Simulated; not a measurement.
# SrIrO3 (Pm-3m): relaxation of the ions from a Python script, part 2 of 2

The task is a relaxation of the ions, for SrIrO3 (Pm-3m), with the Python package of the program.

**6. Again, from the shell**

The engine's input of that run, saved to a file, gives the whole log.

input.yaml

```yaml
crystal:
  lattice:
    - [3.998048, 0.0, 0.0]
    - [0.0, 3.998048, 0.0]
    - [0.0, 0.0, 3.998048]
  atoms:
    - { symbol: Sr, position: [0.0, 0.0, 0.0] }
    - { symbol: Ir, position: [0.5, 0.5, 0.5] }
    - { symbol: O, position: [0.5, 0.5, 0.0] }
    - { symbol: O, position: [0.5, 0.0, 0.5] }
    - { symbol: O, position: [0.0, 0.5, 0.5] }
basis:
  ecutwfc: 517.0163386738
kpoints:
  mp_grid: { grid: [4, 4, 4], shift: [0.0, 0.0, 0.0] }
hamiltonian:
  xc: pbe
scf:
  occupations: { method: methfessel_paxton, width: 0.1 }
relax:
  f_tol: 0.01
  random_displacement: { amplitude: 0.15, seed: 555 }
output:
  eigenvalues: true
```

On the command line:

```sh
$ dft run input.yaml --threads 1 --pin off --max-ram 3072MiB --backend cpu --events-out ev --progress --plain --runs-dir out
```

The log of the run:

```text
Warning: RAYON_NUM_THREADS=1 ignored (pool sized by the plan → 1); use --threads N
The last accepted step is kept in <dir> (removed where the run ends without a failure and the disk answers)
Engine: dft, x86_64-unknown-linux-gnu
Pseudopotentials: kind: paw
Pseudopotential: Sr, paw, valence charge 10, recommended cutoff 420 eV (normal), Sr.paw
Pseudopotential: Ir, paw, valence charge 17, recommended cutoff 420 eV (normal), Ir.paw
Pseudopotential: O, paw, valence charge 6, recommended cutoff 420 eV (normal), O.paw
Functional definition: PBE
  parameter kappa = 0.804
  parameter beta = 0.06672455060314922
  exchange = pbe_x(kappa = kappa, mu = beta*pi^2/3)
  correlation = pbe_c(beta = beta)
Crystal: 5 atoms, lattice volume = 63.906 Å³
Basis set: ecut = 517.0163386738 eV, 1743 PW (Γ), exchange–correlation on 60×60×60 points (8 copies of the dense FFT grid, shifted against one another)
Bands: 28, of which v1, the nominal top of the filled ones, is band 23 counted from 1 (22 counted from 0)
Symmetry: 1 space group operations
k-points: 36 of 64 (time reversal used)
Non-local potential: Sr, projectors of the file, l = 0: 3, l = 1: 2, l = 2: 2
Non-local potential: Ir, projectors of the file, l = 0: 3, l = 1: 2, l = 2: 2, l = 3: 1
Non-local potential: O, projectors of the file, l = 0: 2, l = 1: 2, l = 2: 1
PAW form: soft (Blöchl's): semilocal exchange-correlation on the pseudo side does not see the compensation charge
PAW one-centre angular grid: Sr, 110 points (default); XC on 64 Gauss nodes
PAW one-centre angular grid: Ir, 590 points (default); XC on 64 Gauss nodes
PAW one-centre angular grid: O, 110 points (default); XC on 64 Gauss nodes
Initial density: superposition of atomic densities (neutral atoms: chi_scale 0, normalization atom), corrected by the library's trained network
Initial wavefunctions: pseudopotential atomic-orbital guess
Functional: x = pbe(κ = 0.804, μ = 0.2195149727645171), c = pbe(β = 0.06672455060314922)
SCF iter   1: F=—  HF=-17181.579981 eV  |F-HF|=—  |Δ(HF+E_count)|=         —  Δρ=7.66e-3  dr2=1.27e-2  ethr=1.77e-3  ⟨swp⟩=6.9  Hψ=4810  notcnv=0
preconditioner: auto → Kerker (q_TF=auto, 2.573 Å⁻¹)  [metal: Δε(μ)=0.012 eV  Ē_g=12.833 eV  σ=0.100 eV  W_gap=0.10  n_scr=18 (ndim 8)  ℏωp=27.5 eV  f_vac=0.006  D(μ)=7.81/eV (n_scr^D=92)]
SCF iter   2: F=—  HF=-17181.583525 eV  |F-HF|=—  |Δ(HF+E_count)|=   3.54e-3  S|Δr|=    0.00e0  Δρ=3.24e-3  dr2=2.88e-3  ethr=2.83e-5  ⟨swp⟩=2.2  Hψ=1860  notcnv=0
SCF iter   3: F=—  HF=-17181.583433 eV  |F-HF|=—  |Δ(HF+E_count)|=   9.15e-5  S|Δr|=    0.00e0  Δρ=1.04e-3  dr2=5.21e-4  ethr=6.40e-6  ⟨swp⟩=2.1  Hψ=1536  notcnv=0
SCF iter   4: F=—  HF=-17181.583295 eV  |F-HF|=—  |Δ(HF+E_count)|=   1.38e-4  S|Δr|=    0.00e0  Δρ=2.48e-4  dr2=6.83e-5  ethr=1.16e-6  ⟨swp⟩=2.2  Hψ=1580  notcnv=0
SCF iter   5: F=—  HF=-17181.583285 eV  |F-HF|=—  |Δ(HF+E_count)|=   1.02e-5  S|Δr|=    0.00e0  Δρ=1.40e-4  dr2=1.42e-5  ethr=1.52e-7  ⟨swp⟩=2.2  Hψ=1524  notcnv=0
SCF iter   6: F=-17181.583282 eV  HF=-17181.583283 eV  |F-HF|=1.12e-6  |Δ(HF+E_count)|=   1.75e-6  S|Δr|=    0.00e0  Δρ=7.44e-5  dr2=2.32e-6  ethr=5.56e-9  ⟨swp⟩=6.9  Hψ=4949  notcnv=0
SCF 1 converged in 6 iterations: F = -17181.583282 eV  dr2 = 2.32e-6
relax step   1: F+E_penalty+E_count = -17181.58328165 eV  Δ(F+E_penalty+E_count) = +0.000e0 eV  max|allowed force component| = 1.782e0 eV/Å  Δτ_max = 0.0000 Å  (6 SCF iters, dr2 threshold 2.50e-6 eV, accepted)
Initial density: handed on by an earlier stage of this run
Initial wavefunctions: those handed on with the density
iter 1 solved again at ethr=6.04e-4 eV; its pass at ethr=3.10e-3 eV (dr2=2.72e-1 eV) is discarded
SCF iter   1: F=—  HF=-17181.783748 eV  |F-HF|=—  |Δ(HF+E_count)|=         —  Δρ=2.76e-2  dr2=2.73e-1  ethr=6.04e-4  ⟨swp⟩=1.2  Hψ=5011  notcnv=0  defer=21
preconditioner: auto → Kerker (q_TF=auto, 2.573 Å⁻¹)  [metal: Δε(μ)=0.014 eV  Ē_g=12.855 eV  σ=0.100 eV  W_gap=0.12  n_scr=18 (ndim 8)  ℏωp=27.5 eV  f_vac=0.005  D(μ)=8.51/eV (n_scr^D=122)]
SCF iter   2: F=—  HF=-17181.745992 eV  |F-HF|=—  |Δ(HF+E_count)|=   3.78e-2  S|Δr|=    0.00e0  Δρ=1.50e-2  dr2=1.09e-1  ethr=6.04e-4  ⟨swp⟩=1.2  Hψ=987  notcnv=0  defer=21
SCF iter   3: F=—  HF=-17181.715883 eV  |F-HF|=—  |Δ(HF+E_count)|=   3.01e-2  S|Δr|=    0.00e0  Δρ=3.06e-3  dr2=8.98e-3  ethr=2.42e-4  ⟨swp⟩=2.2  Hψ=1710  notcnv=0  defer=21
SCF iter   4: F=—  HF=-17181.714527 eV  |F-HF|=—  |Δ(HF+E_count)|=   1.36e-3  S|Δr|=    0.00e0  Δρ=1.70e-3  dr2=1.70e-3  ethr=1.99e-5  ⟨swp⟩=2.2  Hψ=1541  notcnv=0  defer=27
SCF iter   5: F=—  HF=-17181.714664 eV  |F-HF|=—  |Δ(HF+E_count)|=   1.37e-4  S|Δr|=    0.00e0  Δρ=6.65e-4  dr2=1.49e-4  ethr=3.77e-6  ⟨swp⟩=2.4  Hψ=1539  notcnv=0  defer=27
SCF iter   6: F=—  HF=-17181.714696 eV  |F-HF|=—  |Δ(HF+E_count)|=   3.21e-5  S|Δr|=    0.00e0  Δρ=2.39e-4  dr2=2.67e-5  ethr=2.22e-7  ⟨swp⟩=9.1  Hψ=5287  notcnv=0
SCF iter   7: F=-17181.714703 eV  HF=-17181.714703 eV  |F-HF|=1.91e-7  |Δ(HF+E_count)|=   6.86e-6  S|Δr|=    0.00e0  Δρ=5.32e-5  dr2=2.23e-6  ethr=5.94e-8  ⟨swp⟩=6.0  Hψ=4036  notcnv=0
SCF 2 converged in 7 iterations: F = -17181.714703 eV  dr2 = 2.23e-6
relax step   2: F+E_penalty+E_count = -17181.71470326 eV  Δ(F+E_penalty+E_count) = -1.314e-1 eV  max|allowed force component| = 9.917e-1 eV/Å  Δτ_max = 0.1894 Å  (7 SCF iters, dr2 threshold 1.00e-4 eV, accepted)
iter 1 solved again at ethr=4.66e-4 eV; its pass at ethr=3.10e-3 eV (dr2=2.10e-1 eV) is discarded
SCF iter   1: F=—  HF=-17181.810097 eV  |F-HF|=—  |Δ(HF+E_count)|=         —  Δρ=2.69e-2  dr2=2.12e-1  ethr=4.66e-4  ⟨swp⟩=1.0  Hψ=5115  notcnv=0
preconditioner: auto → Kerker (q_TF=auto, 2.573 Å⁻¹)  [metal: Δε(μ)=0.008 eV  Ē_g=12.825 eV  σ=0.100 eV  W_gap=0.06  n_scr=18 (ndim 8)  ℏωp=27.5 eV  f_vac=0.005  D(μ)=8.56/eV (n_scr^D=122)]
SCF iter   2: F=—  HF=-17181.784393 eV  |F-HF|=—  |Δ(HF+E_count)|=   2.57e-2  S|Δr|=    0.00e0  Δρ=1.40e-2  dr2=8.05e-2  ethr=4.66e-4  ⟨swp⟩=1.0  Hψ=978  notcnv=0
SCF iter   3: F=—  HF=-17181.766694 eV  |F-HF|=—  |Δ(HF+E_count)|=   1.77e-2  S|Δr|=    0.00e0  Δρ=3.63e-3  dr2=1.00e-2  ethr=1.79e-4  ⟨swp⟩=2.0  Hψ=1653  notcnv=0
SCF iter   4: F=—  HF=-17181.765298 eV  |F-HF|=—  |Δ(HF+E_count)|=   1.40e-3  S|Δr|=    0.00e0  Δρ=1.63e-3  dr2=1.55e-3  ethr=2.23e-5  ⟨swp⟩=2.0  Hψ=1482  notcnv=0  defer=9
SCF iter   5: F=—  HF=-17181.765480 eV  |F-HF|=—  |Δ(HF+E_count)|=   1.82e-4  S|Δr|=    0.00e0  Δρ=6.31e-4  dr2=1.48e-4  ethr=3.44e-6  ⟨swp⟩=2.2  Hψ=1481  notcnv=0  defer=13
SCF iter   6: F=—  HF=-17181.765502 eV  |F-HF|=—  |Δ(HF+E_count)|=   2.17e-5  S|Δr|=    0.00e0  Δρ=1.58e-4  dr2=1.51e-5  ethr=1.37e-7  ⟨swp⟩=8.4  Hψ=5234  notcnv=0
SCF iter   7: F=-17181.765510 eV  HF=-17181.765510 eV  |F-HF|=2.52e-8  |Δ(HF+E_count)|=   7.92e-6  S|Δr|=    0.00e0  Δρ=4.89e-5  dr2=1.52e-6  ethr=3.35e-8  ⟨swp⟩=6.0  Hψ=4057  notcnv=0
SCF 3 converged in 7 iterations: F = -17181.765510 eV  dr2 = 1.52e-6
relax step   3: F+E_penalty+E_count = -17181.76550977 eV  Δ(F+E_penalty+E_count) = -5.081e-2 eV  max|allowed force component| = 2.972e-1 eV/Å  Δτ_max = 0.2000 Å  (7 SCF iters, dr2 threshold 6.15e-5 eV, accepted)
[... from here on, the SCF cycles and remarks between the steps are left out ...]
relax step   4: F+E_penalty+E_count = -17181.72228372 eV  Δ(F+E_penalty+E_count) = +4.323e-2 eV  max|allowed force component| = 1.274e0 eV/Å  Δτ_max = 0.1757 Å  (7 SCF iters, dr2 threshold 7.93e-6 eV, rejected (line search))
relax step   5: F+E_penalty+E_count = -17181.78377936 eV  Δ(F+E_penalty+E_count) = -1.827e-2 eV  max|allowed force component| = 1.255e-1 eV/Å  Δτ_max = 0.0775 Å  (8 SCF iters, accepted)
relax step   6: F+E_penalty+E_count = -17181.78227633 eV  Δ(F+E_penalty+E_count) = +1.503e-3 eV  max|allowed force component| = 2.810e-1 eV/Å  Δτ_max = 0.0977 Å  (7 SCF iters, dr2 threshold 1.41e-6 eV, rejected (line search))
relax step   7: F+E_penalty+E_count = -17181.78880526 eV  Δ(F+E_penalty+E_count) = -5.026e-3 eV  max|allowed force component| = 6.812e-2 eV/Å  Δτ_max = 0.0489 Å  (7 SCF iters, accepted)
relax step   8: F+E_penalty+E_count = -17181.79845992 eV  Δ(F+E_penalty+E_count) = -9.655e-3 eV  max|allowed force component| = 2.654e-1 eV/Å  Δτ_max = 0.0500 Å  (6 SCF iters, dr2 threshold 8.28e-7 eV, accepted)
relax step   9: F+E_penalty+E_count = -17181.81183240 eV  Δ(F+E_penalty+E_count) = -1.337e-2 eV  max|allowed force component| = 1.680e-1 eV/Å  Δτ_max = 0.0732 Å  (5 SCF iters, dr2 threshold 2.07e-5 eV, accepted)
relax step  10: F+E_penalty+E_count = -17181.81555908 eV  Δ(F+E_penalty+E_count) = -3.727e-3 eV  max|allowed force component| = 1.297e-2 eV/Å  Δτ_max = 0.0395 Å  (5 SCF iters, dr2 threshold 1.13e-5 eV, accepted)
relax step  11: F+E_penalty+E_count = -17181.81555920 eV  Δ(F+E_penalty+E_count) = -1.161e-7 eV  max|allowed force component| = 1.251e-2 eV/Å  Δτ_max = 0.0000 Å  (3 SCF iters, accepted)
SCF iter   1: F=—  HF=-17181.815841 eV  |F-HF|=—  |Δ(HF+E_count)|=         —  Δρ=1.05e-3  dr2=6.27e-4  ethr=1.12e-5  ⟨swp⟩=3.0  Hψ=2460  notcnv=0  defer=25
SCF iter   2: F=—  HF=-17181.815723 eV  |F-HF|=—  |Δ(HF+E_count)|=   1.18e-4  S|Δr|=    0.00e0  Δρ=5.88e-4  dr2=2.34e-4  ethr=1.39e-6  ⟨swp⟩=1.0  Hψ=1296  notcnv=0  defer=25
SCF iter   3: F=—  HF=-17181.815650 eV  |F-HF|=—  |Δ(HF+E_count)|=   7.29e-5  S|Δr|=    0.00e0  Δρ=9.88e-5  dr2=3.61e-6  ethr=5.21e-7  ⟨swp⟩=2.0  Hψ=1465  notcnv=0  defer=25
SCF iter   4: F=—  HF=-17181.815714 eV  |F-HF|=—  |Δ(HF+E_count)|=   6.36e-5  S|Δr|=    0.00e0  Δρ=2.75e-5  dr2=4.15e-7  ethr=8.02e-9  ⟨swp⟩=2.1  Hψ=1670  notcnv=0  defer=25
SCF iter   5: F=-17181.815714 eV  HF=-17181.815714 eV  |F-HF|=1.74e-8  |Δ(HF+E_count)|=   9.74e-8  S|Δr|=    0.00e0  Δρ=7.10e-6  dr2=1.73e-8  ethr=2.22e-10  ⟨swp⟩=10.9  Hψ=4855  notcnv=0
SCF 12 converged in 5 iterations: F = -17181.815714 eV  dr2 = 1.73e-8
relax step  12: F+E_penalty+E_count = -17181.81571417 eV  Δ(F+E_penalty+E_count) = -1.550e-4 eV  max|allowed force component| = 1.635e-3 eV/Å  Δτ_max = 0.0105 Å  (5 SCF iters, accepted)
SCF converged after 5 iterations
Stability not checked: this state was not tested for a lower state beside it, because cold or Methfessel-Paxton smearing, or corrected tetrahedra, fill the levels in a way that the test cannot read (fill_not_monotonic; see scf.lower_state_search)
Free energy (F): -17181.815714 eV
Harris-Foulkes:  -17181.815714 eV  (|F-HF|=1.74e-8)
Internal energy: -17181.816235 eV  (E = F + TS)
E sigma→0 (E₀):  -17181.815844 eV
Entropy (-TS):   0.000521 eV (0.104 meV/atom)
Fermi energy:    12.758101 eV
--- Per-component energies (eV) ---
  E_band       = -293.553905
  E_kinetic    = 1391.910068
  E_local      = -3416.132342  (includes V_loc(G=0)·N_el)
  E_nonlocal   = 419.718870
  E_hartree    = 1216.347768
  E_xc         = -661.328227
  E_vxc        = -742.921447  (∫ρ·V_xc dr)
  E_paw        = -12391.933110  (= ΣΔE_a)
  E_vpaw       = -378.825757  (= ΣTr[D̂ρ^β])
  E_aug_tail   = 0.002305  (compensation charges beyond the density's cutoff)
  E_ewald      = -3740.401568
  E_smearing   = 0.000521  (= −TS)
  E_closure    = 0.000000  (closes the sum)
  Σ components = -17181.815714   (vs F -17181.815714, Δ=0.00e0)
--- Forces (eV/Å), atoms counted from 1 ---
  atom   1  Sr    -0.00029892    -0.00023481    -0.00135572
  atom   2  Ir     0.00051899     0.00004409    -0.00037699
  atom   3  O      0.00061871    -0.00002056    -0.00016349
  atom   4  O     -0.00057261    -0.00005895     0.00018432
  atom   5  O     -0.00028800     0.00025620     0.00161603
  max |Σ_I F_I| component: 9.59e-5 eV/Å
--- Band table (eV; the first three rows and the last of 36) ---
  k-point 0: bands = ["-80.7494", "-37.6214", "-37.6214", "-37.6214", "-21.8931", "-6.9902", "-6.0056", "-6.0055", "-3.8657", "-3.8657", "-3.8657", "7.4976", "7.4976", "7.4976", "9.5663", "9.5663", "9.5663", "9.6762", "9.6762", "9.6762", "10.0595", "10.0595", "10.0596", "12.4980", "12.4980", "16.1383", "16.3878", "16.3878"]
  k-point 1: bands = ["-80.7494", "-37.6252", "-37.6212", "-37.6211", "-21.8846", "-6.9624", "-5.9915", "-5.8811", "-3.8480", "-3.8480", "-3.6689", "5.7935", "7.4270", "7.4270", "8.1463", "8.1463", "8.8963", "9.3179", "9.6059", "9.8173", "9.8173", "11.6458", "11.6458", "12.5025", "14.3666", "17.1603", "17.2120", "17.6862"]
  k-point 2: bands = ["-80.7494", "-37.6290", "-37.6209", "-37.6209", "-21.8761", "-7.0184", "-5.9774", "-5.5991", "-3.8301", "-3.8301", "-3.4988", "4.3686", "7.3652", "7.3653", "7.5815", "7.5816", "8.3891", "9.0078", "9.6462", "9.7175", "9.7176", "12.5065", "12.6755", "12.6756", "15.1428", "18.0654", "18.0810", "18.8196"]
  k-point 35: bands = ["-80.7494", "-37.6280", "-37.6280", "-37.6279", "-21.8492", "-5.5671", "-5.5671", "-5.5671", "-4.0746", "-4.0746", "-4.0746", "4.1913", "4.4522", "4.4523", "6.1642", "6.1643", "6.1643", "10.7621", "10.7621", "10.7621", "13.3502", "13.3502", "13.3502", "17.5489", "17.5489", "17.5490", "18.6389", "18.6389"]
--- Relaxed structure (12 steps of the walk, 10 accepted, 0 SCFs on fresh bases) ---
  F+E_penalty+E_count = -17181.81571417 eV   max|allowed force component| = 1.635e-3 eV/Å
  atoms:
    - { symbol: Sr, position: [-0.004596183073732571, -0.017238609235357256, 0.0091137495359044] }
    - { symbol: Ir, position: [0.4953596698868225, 0.4827188002858135, 0.5088528304746666] }
    - { symbol: O, position: [0.4951843808991116, 0.4827270767867016, 0.00883049730545061] }
    - { symbol: O, position: [0.4955096556236364, -0.017283841145323015, 0.5088370365185412] }
    - { symbol: O, position: [-0.004638027836401918, 0.48265120712741294, 0.5084446577411701] }
```

Run time: 49 s. Hardware: 1 thread of Intel Xeon 6975P-C (Granite Rapids), shared host; peak memory 0.44 GiB.

Script and command line differ by 0.000 meV in the energy.

**7. Outcome**

This closing draws on all 2 parts.

```
                    quantity                                value
                 free energy  -17181.8157 eV (-3436.3631 eV/atom)
     moves of the relaxation                                    8
               energy gained                        46.5 meV/atom
last largest force component                          0.0016 eV/Å
```

The relaxation took 8 moves; the largest shift is 0.137 Å, of atom 5 (O). The script had first distorted the structure, so the gain undoes that, in part or whole. Within 0.02 Å the atoms end in space group Pm-3m, from P1 at the start. The cell holds an odd number of electrons and is run without spin, so a magnetic state may lie lower. The computed bands are complete only to about 3.6 eV above the Fermi level. For a metal this k-point mesh is coarse: on a finer one energies can move by several to tens of meV an atom and pressures by half a GPa or more, differences at one mesh by less. Energies along a relaxation are free energies. A last row that repeats the one before re-solves the same geometry more tightly. The first row is the displaced cell, and groups found at tight tolerances show what the force threshold leaves of the kick. The structure comes from a database of computed cells and needn't be a stable or known phase. Spin-orbit coupling is left out, though heavy elements are present.
